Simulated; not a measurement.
# Al₂Zn: an internal coordinate against the cell

A grid of calculations on Al₂Zn (P-3m1, No. 164; 3 atoms in the cell), to see where the energy is lowest and how it rises around there.

Computed with an electronic-structure code (DFT LDA, scalar-relativistic, plane waves, PAW, unless a step's input says otherwise).

16 further runs of the same task are left out: 16 set aside as unsound or not needed.

**1. The structure to begin with**

The structure is trigonal, space group P-3m1 (No. 164). Conventional cell: a = 2.801 Å, b = 2.801 Å, c = 6.822 Å, α = 90.00°, β = 90.00°, γ = 120.00°. Al (site symmetry 3m) is surrounded by 3 Zn at 2.78 Å and 9 Al at 2.80 to 2.81 Å. Around Zn (site symmetry -3m) lie 6 Al at 2.78 Å and 6 Zn at 2.80 Å.

Coordinates:

```
Al Zn
1.0
     2.80131    0.00000    0.00000
    -1.40066    2.42601    0.00000
     0.00000    0.00000    6.82194
Al Zn
2 1
Direct
  0.33333 0.66667 0.33151
  0.66667 0.33333 0.66849
  0.00000 0.00000 0.00000
```

The structure comes from the Materials Project (structure only).

**2. Probe: one point at the start**

Contents of input.yaml:

```yaml
crystal:
  lattice:
    - [2.8013130618, 0.0, 0.0]
    - [-1.4006565309, 2.4260082755, 0.0]
    - [0.0, 0.0, 6.82193631]
  atoms:
    - { symbol: Al, position: [0.33333333, 0.66666667, 0.33151225] }
    - { symbol: Al, position: [0.66666667, 0.33333333, 0.66848775] }
    - { symbol: Zn, position: [0.0, 0.0, 0.0] }
basis:
  ecutwfc: 520.0
kpoints:
  mp_grid: { grid: [9, 9, 4] }
hamiltonian:
  xc: lda
  pseudopotentials: { kind: paw }
scf:
  occupations: { method: gaussian, width: 0.1 }
output:
  forces: true
  stress: true
  eigenvalues: true
```

Run with:

```
$ dft run input.yaml --threads 1 --pin off --max-ram 2048MiB --backend cpu --events-out ev --progress --plain --runs-dir out
```

The log of the run (excerpt; [...] marks lines left out):

```text
Warning: RAYON_NUM_THREADS=1 ignored (pool sized by the plan → 1); use --threads N
[...]
Pseudopotentials: kind: paw
Pseudopotential: Al, paw, valence charge 3, recommended cutoff 420 eV (normal), Al.paw
Pseudopotential: Zn, paw, valence charge 12, recommended cutoff 420 eV (normal), Zn.paw
Functional definition: SPW92
[...]
Crystal: 3 atoms, lattice volume = 46.362 Å³
Basis set: ecut = 520 eV, 1249 PW (Γ)
Bands: 13, of which v1, the nominal top of the filled ones, is band 9 counted from 1 (8 counted from 0)
Symmetry: 12 space group operations
Space group: P-3m1 (ITA 164), of the structure as read, at distance tolerance 3.6e-5 Å
k-points: 43 of 324
[...]
SCF converged after 8 iterations
Free energy (F): -4271.926213 eV
[...]
E sigma→0 (E₀):  -4271.923055 eV
Entropy (-TS):   -0.006314 eV (-2.105 meV/atom)
Fermi energy:    9.159377 eV
[...]
--- Forces (eV/Å), atoms counted from 1 ---
  atom   1  Al     0.00000000    -0.00000000    -0.33574380
  atom   2  Al     0.00000000     0.00000000     0.33574380
  atom   3  Zn    -0.00000000    -0.00000000     0.00000000
[...]
--- Stress (GPa, compression-positive) ---
       -3.290729       0.000000      -0.000000
        0.000000      -3.290729       0.000000
        0.000000       0.000000       0.500880
  P = ⅓ Tr σ = -2.0269 GPa (-20.269 kbar)
--- Band table (eV; the first three rows and the last of 43) ---
  k-point 0: bands = ["-2.0851", "0.6693", "1.0712", "1.4773", "1.4773", "1.7934", "1.7934", "1.8390", "10.3745", "11.0408", "20.6912", "20.6912", "20.8557"]
[...]
```

It took 4.1 s on 1 thread of Arm Neoverse N1, shared host; peak memory 0.32 GiB.

From the probe: pressure -2.0 GPa, largest force 0.34 eV/Å, gap on this mesh none (metal). By this gap the next run takes a mesh of 18×18×6.

**3. Full relaxation**

input.yaml, as its differences from that of step 2:

```diff
@@ -12,3 +12,3 @@
 kpoints:
-  mp_grid: { grid: [9, 9, 4] }
+  mp_grid: { grid: [18, 18, 6] }
 hamiltonian:
@@ -22 +22,6 @@
   eigenvalues: true
+relax:
+  adjacent_minimum: "off"
+  f_tol: 0.005
+  max_steps: 80
+  cell: { stress_tol: 0.05 }
```

Run with:

```
$ dft run input.yaml --threads 1 --pin off --max-ram 2048MiB --backend cpu --events-out ev --progress --plain --runs-dir out
```

The log of the run:

```text
Warning: RAYON_NUM_THREADS=1 ignored (pool sized by the plan → 1); use --threads N
Engine: dft, aarch64-unknown-linux-gnu
[... 4 set-up lines as earlier in the session ...]
  exchange = slater_x
  correlation = pw_c
Crystal: 3 atoms, lattice volume = 46.362 Å³
Basis set: ecut = 520 eV, 1249 PW (Γ)
Bands: 13, of which v1, the nominal top of the filled ones, is band 9 counted from 1 (8 counted from 0)
[... 2 set-up lines as earlier in the session ...]
k-points: 202 of 1944
Non-local potential: Al, projectors of the file, l = 0: 2, l = 1: 2, l = 2: 1
Non-local potential: Zn, projectors of the file, l = 0: 2, l = 1: 2, l = 2: 3, l = 3: 1
PAW form: soft (Blöchl's): semilocal exchange-correlation on the pseudo side does not see the compensation charge
PAW frozen core: Al, regenerated for the run's functional, and the local potential with it (the file was generated under x = pbe(κ = 0.804, μ = 0.2195149727645171), c = pbe(β = 0.06672455060314922))
PAW frozen core: Zn, regenerated for the run's functional, and the local potential with it (the file was generated under x = pbe(κ = 0.804, μ = 0.2195149727645171), c = pbe(β = 0.06672455060314922))
PAW one-centre angular grid: Al, 110 points (default); XC on 64 Gauss nodes
PAW one-centre angular grid: Zn, 590 points (default); XC on 64 Gauss nodes
Initial density: superposition of atomic densities (neutral atoms: chi_scale 0, normalization atom), corrected by the library's trained network
Initial wavefunctions: pseudopotential atomic-orbital guess
Functional: x = slater, c = lda
SCF iter   1: F=—  HF=-4271.950669 eV  |F-HF|=—  |Δ(HF+E_count)|=         —  Δρ=4.20e-3  dr2=2.96e-2  ethr=1.77e-3  ⟨swp⟩=5.3  Hψ=15936  notcnv=0
preconditioner: auto → none  [metal: Δε(μ)=0.019 eV  Ē_g=10.110 eV  σ=0.100 eV  W_gap=0.11  n_scr=4 (ndim 8)  ℏωp=23.1 eV  f_vac=0.000  D(μ)=1.08/eV (n_scr^D=4)  sad-step TF]
SCF iter   2: F=—  HF=-4271.946524 eV  |F-HF|=—  |Δ(HF+E_count)|=   4.15e-3  Δρ=2.82e-3  dr2=1.16e-2  ethr=1.65e-4  ⟨swp⟩=1.0  Hψ=4242  notcnv=0
SCF iter   3: F=—  HF=-4271.945187 eV  |F-HF|=—  |Δ(HF+E_count)|=   1.34e-3  Δρ=2.79e-3  dr2=2.18e-3  ethr=6.42e-5  ⟨swp⟩=2.0  Hψ=4119  notcnv=0
SCF iter   4: F=—  HF=-4271.944067 eV  |F-HF|=—  |Δ(HF+E_count)|=   1.12e-3  Δρ=2.40e-4  dr2=1.60e-5  ethr=1.21e-5  ⟨swp⟩=2.0  Hψ=3704  notcnv=0
SCF iter   5: F=—  HF=-4271.944081 eV  |F-HF|=—  |Δ(HF+E_count)|=   1.45e-5  Δρ=3.08e-4  dr2=2.58e-5  ethr=8.87e-8  ⟨swp⟩=2.0  Hψ=4381  notcnv=0
SCF iter   6: F=—  HF=-4271.944077 eV  |F-HF|=—  |Δ(HF+E_count)|=   3.90e-6  Δρ=1.93e-4  dr2=1.13e-5  ethr=8.87e-8  ⟨swp⟩=2.3  Hψ=3978  notcnv=0
SCF iter   7: F=—  HF=-4271.944074 eV  |F-HF|=—  |Δ(HF+E_count)|=   2.87e-6  Δρ=4.38e-5  dr2=1.65e-6  ethr=6.29e-8  ⟨swp⟩=2.0  Hψ=4048  notcnv=0
SCF iter   8: F=-4271.944074 eV  HF=-4271.944074 eV  |F-HF|=4.33e-9  |Δ(HF+E_count)|=   3.90e-7  Δρ=3.49e-6  dr2=4.93e-9  ethr=5.56e-10  ⟨swp⟩=3.8  Hψ=11453  notcnv=0
the search or the solves at the SCF's close seem to have found levels that the self-consistency loop had missed (the run counts 2). By its estimate they hold under 1e-12 electrons; where the run keeps them, the occupations were computed again with them
SCF 1 converged in 8 iterations: F = -4271.944074 eV  dr2 = 4.93e-9
relax step   1: F+E_penalty+E_count = -4271.94407408 eV  Δ(F+E_penalty+E_count) = +0.000e0 eV  max|allowed force component| = 1.745e-1 eV/Å  Δτ_max = 0.0000 Å  P = -1.909 GPa  Ω = 46.362 Å³  (8 SCF iters, dr2 threshold 1.00e-7 eV, accepted)
Crystal: 3 atoms, lattice volume = 45.361 Å³
Basis set: ecut = 520 eV, 1213 PW (Γ)
Initial density: handed on by an earlier stage of this run
Initial wavefunctions: those handed on with the density
iter 1 solved again at ethr=1.98e-5 eV; its pass at ethr=3.10e-3 eV (dr2=3.56e-3 eV) is discarded
SCF iter   1: F=—  HF=-4271.955697 eV  |F-HF|=—  |Δ(HF+E_count)|=         —  Δρ=2.92e-3  dr2=3.58e-3  ethr=1.98e-5  ⟨swp⟩=1.1  Hψ=17571  notcnv=0
preconditioner: auto → none  [metal: Δε(μ)=0.017 eV  Ē_g=10.125 eV  σ=0.100 eV  W_gap=0.09  n_scr=4 (ndim 8)  ℏωp=23.4 eV  f_vac=0.000  D(μ)=1.05/eV (n_scr^D=4)]
SCF iter   2: F=—  HF=-4271.954861 eV  |F-HF|=—  |Δ(HF+E_count)|=   8.36e-4  Δρ=1.44e-3  dr2=9.50e-4  ethr=1.98e-5  ⟨swp⟩=2.0  Hψ=4402  notcnv=0
SCF iter   3: F=—  HF=-4271.954535 eV  |F-HF|=—  |Δ(HF+E_count)|=   3.26e-4  Δρ=6.98e-4  dr2=5.97e-4  ethr=5.28e-6  ⟨swp⟩=2.0  Hψ=4257  notcnv=0
SCF iter   4: F=—  HF=-4271.954427 eV  |F-HF|=—  |Δ(HF+E_count)|=   1.08e-4  Δρ=3.13e-4  dr2=4.51e-5  ethr=3.32e-6  ⟨swp⟩=1.6  Hψ=3290  notcnv=0
SCF iter   5: F=—  HF=-4271.954411 eV  |F-HF|=—  |Δ(HF+E_count)|=   1.52e-5  Δρ=9.95e-5  dr2=3.77e-6  ethr=2.51e-7  ⟨swp⟩=1.9  Hψ=4242  notcnv=0
SCF iter   6: F=-4271.954410 eV  HF=-4271.954410 eV  |F-HF|=4.97e-8  |Δ(HF+E_count)|=   1.83e-6  Δρ=1.95e-5  dr2=1.45e-7  ethr=1.67e-9  ⟨swp⟩=3.3  Hψ=11163  notcnv=0
SCF 2 converged in 6 iterations: F = -4271.954410 eV  dr2 = 1.45e-7
relax step   2: F+E_penalty+E_count = -4271.95440961 eV  Δ(F+E_penalty+E_count) = -1.034e-2 eV  max|allowed force component| = 1.407e-2 eV/Å  Δτ_max = 0.0205 Å  P = -0.056 GPa  Ω = 45.361 Å³  energy of the carried Pulay correction = +4.154e-5 eV  (6 SCF iters, dr2 threshold 3.00e-7 eV, accepted)
Crystal: 3 atoms, lattice volume = 45.337 Å³
iter 1 solved again at ethr=2.93e-7 eV; its pass at ethr=3.10e-3 eV (dr2=5.28e-5 eV) is discarded
SCF iter   1: F=—  HF=-4271.954460 eV  |F-HF|=—  |Δ(HF+E_count)|=         —  Δρ=1.75e-4  dr2=5.33e-5  ethr=2.93e-7  ⟨swp⟩=1.7  Hψ=15228  notcnv=0
preconditioner: auto → none  [metal: Δε(μ)=0.008 eV  Ē_g=10.175 eV  σ=0.100 eV  W_gap=0.05  n_scr=4 (ndim 8)  ℏωp=23.4 eV  f_vac=0.000  D(μ)=1.07/eV (n_scr^D=4)]
SCF iter   2: F=—  HF=-4271.954467 eV  |F-HF|=—  |Δ(HF+E_count)|=   6.74e-6  Δρ=1.56e-4  dr2=1.04e-4  ethr=2.93e-7  ⟨swp⟩=1.8  Hψ=3060  notcnv=0
SCF iter   3: F=—  HF=-4271.954450 eV  |F-HF|=—  |Δ(HF+E_count)|=   1.74e-5  Δρ=4.79e-5  dr2=2.14e-6  ethr=2.93e-7  ⟨swp⟩=1.7  Hψ=2931  notcnv=0
SCF iter   4: F=—  HF=-4271.954449 eV  |F-HF|=—  |Δ(HF+E_count)|=   1.22e-6  Δρ=2.20e-5  dr2=1.77e-7  ethr=1.19e-8  ⟨swp⟩=2.6  Hψ=4231  notcnv=0
SCF iter   5: F=—  HF=-4271.954449 eV  |F-HF|=—  |Δ(HF+E_count)|=   4.17e-8  Δρ=7.56e-6  dr2=1.82e-8  ethr=9.85e-10  ⟨swp⟩=2.3  Hψ=4355  notcnv=0
SCF iter   6: F=-4271.954449 eV  HF=-4271.954449 eV  |F-HF|=5.73e-11  |Δ(HF+E_count)|=  7.08e-10  Δρ=1.61e-6  dr2=5.75e-10  ethr=9.50e-11  ⟨swp⟩=4.1  Hψ=8940  notcnv=0
SCF 3 converged in 6 iterations: F = -4271.954449 eV  dr2 = 5.75e-10
relax step   3: F+E_penalty+E_count = -4271.95444856 eV  Δ(F+E_penalty+E_count) = -3.895e-5 eV  max|allowed force component| = 2.038e-3 eV/Å  Δτ_max = 0.0020 Å  P = -0.001 GPa  Ω = 45.337 Å³  energy of the carried Pulay correction = +4.255e-5 eV  (6 SCF iters, dr2 threshold 1.71e-8 eV, accepted)
[... from here on, the SCF cycles and remarks between the steps are left out ...]
relax step   4: F+E_penalty+E_count = -4271.95440092 eV  Δ(F+E_penalty+E_count) = +4.764e-5 eV  max|allowed force component| = 2.042e-3 eV/Å  Δτ_max = 0.0000 Å  P = +0.001 GPa  Ω = 45.337 Å³  stress off target by 5.06e-2 GPa  SCF on the basis re-selected at this cell (its energy is not comparable with the rows above)  (6 SCF iters)
relax step   5: F+E_penalty+E_count = -4271.95440867 eV  Δ(F+E_penalty+E_count) = -7.753e-6 eV  max|allowed force component| = 1.865e-3 eV/Å  Δτ_max = 0.0000 Å  P = +0.009 GPa  Ω = 45.334 Å³  energy of the carried Pulay correction = +1.100e-7 eV  (5 SCF iters, dr2 threshold 6.40e-9 eV, accepted)
relax step   6: F+E_penalty+E_count = -4271.95441675 eV  Δ(F+E_penalty+E_count) = -8.074e-6 eV  max|allowed force component| = 2.055e-3 eV/Å  Δτ_max = 0.0000 Å  P = +0.007 GPa  Ω = 45.336 Å³  energy of the carried Pulay correction = -4.414e-9 eV  (5 SCF iters, dr2 threshold 9.12e-9 eV, accepted)
relax step   7: F+E_penalty+E_count = -4271.95442461 eV  Δ(F+E_penalty+E_count) = -7.860e-6 eV  max|allowed force component| = 2.030e-3 eV/Å  Δτ_max = 0.0002 Å  P = -0.015 GPa  Ω = 45.379 Å³  energy of the carried Pulay correction = -2.478e-6 eV  (7 SCF iters, dr2 threshold 9.36e-9 eV, accepted)
relax step   8: F+E_penalty+E_count = -4271.95446373 eV  Δ(F+E_penalty+E_count) = -3.912e-5 eV  max|allowed force component| = 7.745e-5 eV/Å  Δτ_max = 0.0005 Å  P = +0.000 GPa  Ω = 45.345 Å³  energy of the carried Pulay correction = -5.269e-7 eV  (6 SCF iters, dr2 threshold 1.01e-7 eV, accepted)
relax step   9: F+E_penalty+E_count = -4271.95450889 eV  Δ(F+E_penalty+E_count) = -4.516e-5 eV  max|allowed force component| = 2.337e-4 eV/Å  Δτ_max = 0.0000 Å  P = +0.002 GPa  Ω = 45.350 Å³  energy of the carried Pulay correction = -8.799e-7 eV  (6 SCF iters, dr2 threshold 1.13e-8 eV, accepted)
relax step  10: F+E_penalty+E_count = -4271.95420717 eV  Δ(F+E_penalty+E_count) = +3.017e-4 eV  max|allowed force component| = 1.978e-3 eV/Å  Δτ_max = 0.0004 Å  P = -0.012 GPa  Ω = 45.386 Å³  energy of the carried Pulay correction = -2.950e-6 eV  (6 SCF iters, dr2 threshold 7.50e-9 eV, rejected (line search))
relax step  11: F+E_penalty+E_count = -4271.95452836 eV  Δ(F+E_penalty+E_count) = -1.947e-5 eV  max|allowed force component| = 6.585e-5 eV/Å  Δτ_max = 0.0001 Å  P = -0.000 GPa  Ω = 45.357 Å³  energy of the carried Pulay correction = -1.290e-6 eV  (8 SCF iters, accepted)
iter 1 solved again at ethr=2.71e-7 eV; its pass at ethr=3.10e-3 eV (dr2=4.87e-5 eV) is discarded
SCF iter   1: F=—  HF=-4271.954530 eV  |F-HF|=—  |Δ(HF+E_count)|=         —  Δρ=2.49e-5  dr2=4.97e-9  ethr=2.71e-7  ⟨swp⟩=2.3  Hψ=22054  notcnv=0
eigensolver tolerance schedule: the retry pair's looser diagonalisation over-reported the residual by 9790.21 of it (diagonalisation noise at 5.87 of the residual, at the tolerance the schedule requests for it); recorded, not acted on — ethr = c·dr2/N_el stays at c = 1.0e-1
preconditioner: auto → none  [metal: Δε(μ)=0.031 eV  Ē_g=10.181 eV  σ=0.100 eV  W_gap=0.17  n_scr=4 (ndim 8)  ℏωp=23.4 eV  f_vac=0.000  D(μ)=0.99/eV (n_scr^D=4)]
SCF iter   2: F=—  HF=-4271.954529 eV  |F-HF|=—  |Δ(HF+E_count)|=   3.01e-7  Δρ=1.25e-5  dr2=2.21e-9  ethr=2.76e-11  ⟨swp⟩=2.9  Hψ=5074  notcnv=0
SCF iter   3: F=—  HF=-4271.954530 eV  |F-HF|=—  |Δ(HF+E_count)|=   3.96e-8  Δρ=5.12e-6  dr2=6.02e-9  ethr=1.23e-11  ⟨swp⟩=2.0  Hψ=4292  notcnv=0  recentre
SCF iter   4: F=—  HF=-4271.954530 eV  |F-HF|=—  |Δ(HF+E_count)|=   5.33e-9  Δρ=7.24e-7  dr2=1.65e-10  ethr=1.23e-11  ⟨swp⟩=2.7  Hψ=4074  notcnv=0
SCF iter   5: F=-4271.954530 eV  HF=-4271.954530 eV  |F-HF|=1.27e-11  |Δ(HF+E_count)|=  8.19e-12  Δρ=1.85e-7  dr2=1.31e-11  ethr=1.00e-12  ⟨swp⟩=4.1  Hψ=12717  notcnv=0
SCF 12 converged in 5 iterations: F = -4271.954530 eV  dr2 = 1.31e-11
relax step  12: F+E_penalty+E_count = -4271.95452953 eV  Δ(F+E_penalty+E_count) = -1.169e-6 eV  max|allowed force component| = 6.626e-5 eV/Å  Δτ_max = 0.0000 Å  P = -0.000 GPa  Ω = 45.357 Å³  stress off target by 7.30e-3 GPa  SCF on the basis re-selected at this cell (its energy is not comparable with the rows above)  (5 SCF iters)
basis re-selected at this cell: Δ(F+E_penalty+E_count) = -1.169e-6 eV, ΔP = -0.000 GPa vs the last step (what re-selecting the basis moved, of the pressure what is left beyond the Pulay correction that the steps carried, after the strain that the cell walked since its last selection, with what the two solves' SCF thresholds leave and, on support functions, any second-order correction that the steps lacked; it is no measure of the basis error at this ecutwfc). This SCF's stress stands 7.30e-3 GPa from its target on what of the cell is left free (relax.cell.stress_tol is 5.00e-2 GPa) and its largest allowed force component is 6.63e-5 eV/Å (relax.f_tol is 5.00e-3 eV/Å): within both
SCF converged after 5 iterations
Free energy (F): -4271.954530 eV
Harris-Foulkes:  -4271.954530 eV  (|F-HF|=1.27e-11)
Internal energy: -4271.949566 eV  (E = F + TS)
E sigma→0 (E₀):  -4271.952048 eV
Entropy (-TS):   -0.004964 eV (-1.655 meV/atom)
Fermi energy:    9.463438 eV
--- Per-component energies (eV) ---
  E_band       = 55.874780
  E_kinetic    = 179.598624
  E_local      = -2356.624148  (includes V_loc(G=0)·N_el)
  E_nonlocal   = 634.647954
  E_hartree    = 1056.118322
  E_xc         = -216.125014
  E_vxc        = -114.497438  (∫ρ·V_xc dr)
  E_paw        = -2638.931029  (= ΣΔE_a)
  E_vpaw       = -399.487094  (= ΣTr[D̂ρ^β])
  E_aug_tail   = 0.000014  (compensation charges beyond the density's cutoff)
  E_ewald      = -932.302862
  E_core_change = 1.668574  (= ΣΔE_core)
  E_smearing   = -0.004964  (= −TS)
  E_closure    = 0.000000  (closes the sum)
  Σ components = -4271.954530   (vs F -4271.954530, Δ=0.00e0)
--- Forces (eV/Å), atoms counted from 1 ---
  atom   1  Al     0.00000000    -0.00000000    -0.00006626
  atom   2  Al     0.00000000     0.00000000     0.00006626
  atom   3  Zn     0.00000000    -0.00000000     0.00000000
  max |Σ_I F_I| component: 1.36e-20 eV/Å
--- Stress (GPa, compression-positive) ---
       -0.003895      -0.000000       0.000000
        0.000000      -0.003895       0.000000
        0.000000       0.000000       0.007298
  P = ⅓ Tr σ = -0.0002 GPa (-0.002 kbar)
--- Band table (eV; the first three rows and the last of 202) ---
  k-point 0: bands = ["-1.9520", "0.7790", "1.1156", "1.6382", "1.6382", "1.9754", "1.9754", "2.0135", "10.4169", "11.2024", "21.3041", "21.3041", "21.6281"]
  k-point 1: bands = ["-1.8635", "0.2256", "1.1492", "1.6382", "1.6382", "1.9754", "1.9754", "2.7016", "8.8455", "12.9085", "21.3741", "21.3741", "21.6399"]
  k-point 2: bands = ["-1.6030", "-0.5049", "1.1557", "1.6382", "1.6382", "1.9754", "1.9754", "3.9253", "7.0976", "15.0531", "19.8278", "21.5533", "21.5533"]
  k-point 201: bands = ["1.4865", "1.4865", "1.6475", "1.6475", "1.7545", "6.7473", "7.0813", "7.0813", "7.6832", "8.3238", "8.3238", "13.2696", "13.6676"]
--- Relaxed structure (10 steps of the walk, 9 accepted, 2 SCFs on fresh bases) ---
  F+E_penalty+E_count = -4271.95452953 eV   max|allowed force component| = 6.626e-5 eV/Å   (the final SCF, on the basis selected at the relaxed cell)
  cell:  # Å, volume = 45.3570 Å³
    - [2.76994621629968, 0.0, 0.0]
    - [-1.38497310814984, 2.398843790432108, 1.3040737287099218e-31]
    - [0.0, 3.6670558838144013e-31, 6.826067393772816]
  atoms:
    - { symbol: Al, position: [0.33333333333333337, 0.6666666666666667, 0.3282219152338388] }
    - { symbol: Al, position: [0.6666666666666667, 0.33333333333333337, 0.6717780847661611] }
    - { symbol: Zn, position: [-4.347046714611049e-35, 3.5283015017771756e-35, -5.297626769573794e-21] }
```

Wall time 3.5 min (1 thread of Arm Neoverse N1, shared host); peak memory 0.46 GiB.

Relaxation path:

```csv
step,E - E(step 1) (eV/cell),largest force component (eV/Å),pressure (GPa),volume (Å³)
1,0.0000,0.1745,-1.91,46.36
2,-0.0103,0.0141,-0.06,45.36
3,-0.0104,0.0020,0.00,45.34
4,-0.0103,0.0020,0.00,45.34
5,-0.0103,0.0019,0.01,45.33
6,-0.0103,0.0021,0.01,45.34
7,-0.0104,0.0020,-0.02,45.38
8,-0.0104,0.0001,0.00,45.35
9,-0.0104,0.0002,0.00,45.35
10,-0.0101,0.0020,-0.01,45.39
11,-0.0105,0.0001,0.00,45.36
12,-0.0105,0.0001,0.00,45.36
```

Step 1 is the start. Steps 4, 12 each repeat the geometry before them on a plane-wave basis chosen anew, so the energy can jump there without any move. Step 10 was tried and not accepted.

|  | before | after | change |
| --- | --- | --- | --- |
| a (Å) | 2.801 | 2.770 | -1.1 % |
| b (Å) | 2.801 | 2.770 | -1.1 % |
| c (Å) | 6.822 | 6.826 | +0.1 % |
| volume (Å³/atom) | 15.45 | 15.12 | -2.2 % |
| shortest distance (Å) | 2.780 | 2.753 | -1.0 % |
| space group (0.01 Å) | P-3m1 | P-3m1 | same |

The run keeps the 12 symmetry operations of the start, so it could not have lowered the symmetry.

**4. A run with other settings**

Contents of input.yaml:

```yaml
crystal:
  lattice:
    - [2.7699462163, 0.0, 0.0]
    - [-1.3849731081, 2.3988437904, 0.0]
    - [0.0, 0.0, 6.8260673938]
  atoms:
    - { symbol: Al, position: [0.3333333333, 0.6666666667, 0.3282219152] }
    - { symbol: Al, position: [0.6666666667, 0.3333333333, 0.6717780848] }
    - { symbol: Zn, position: [0.0, 0.0, 0.0] }
basis:
  ecutwfc: 520.0
kpoints:
  mp_grid: { grid: [18, 18, 6] }
hamiltonian:
  xc: lda
  pseudopotentials: { kind: paw }
scf:
  occupations: { method: gaussian, width: 0.1 }
  convergence: { dr2_threshold: 1.0e-14 }
  max_iter: 100
output:
  forces: true
  eigenvalues: true
  stress: true
```

Run with:

```
$ dft run input.yaml --threads 1 --pin off --max-ram 2048MiB --backend cpu --events-out ev --progress --plain --runs-dir out
```

The log of the run (excerpt; [...] marks lines left out):

```text
Warning: RAYON_NUM_THREADS=1 ignored (pool sized by the plan → 1); use --threads N
[...]
[... 4 set-up lines as earlier in the session ...]
[...]
Crystal: 3 atoms, lattice volume = 45.357 Å³
Basis set: ecut = 520 eV, 1213 PW (Γ)
[...]
  atom   2  Al    -0.00000000     0.00000000     0.00006734
  atom   3  Zn     0.00000000    -0.00000000     0.00000000
[...]
--- Stress (GPa, compression-positive) ---
       -0.003887       0.000000      -0.000000
        0.000000      -0.003887      -0.000000
       -0.000000      -0.000000       0.007312
  P = ⅓ Tr σ = -0.0002 GPa (-0.002 kbar)
--- Band table (eV; the first three rows and the last of 202) ---
  k-point 0: bands = ["-1.9520", "0.7790", "1.1156", "1.6382", "1.6382", "1.9754", "1.9754", "2.0135", "10.4169", "11.2024", "21.3041", "21.3041", "21.6281"]
[...]
```

It took 21 s on 1 thread of Arm Neoverse N1, shared host; peak memory 0.4 GiB.

**5. Can this result be trusted?**

The program finished normally. That alone doesn't make the input a sound one.

In the input, scf.convergence.dr2_threshold is 1.0e-14. What could go wrong: threshold needlessly tight. Here it did no harm, as the sound run's energy shows (within 1 meV an atom).

To undo it: delete scf.convergence.dr2_threshold (the default then holds).

| run | ending | energy change | pressure (GPa) | gap (eV) | force (eV/Å) | cycles | time |
| --- | --- | --- | --- | --- | --- | --- | --- |
| step 3 | converged | 0 | 0.0 | 0.00 | 0.00 | - | 3.5 min |
| altered | converged | 0.0 meV/atom | 0.0 | 0.00 | 0.00 | 11 | 21 s |

The changed convergence setting doesn't alter the result here (within 0.5 meV/atom).

(Part 1 of 2 ends here.)
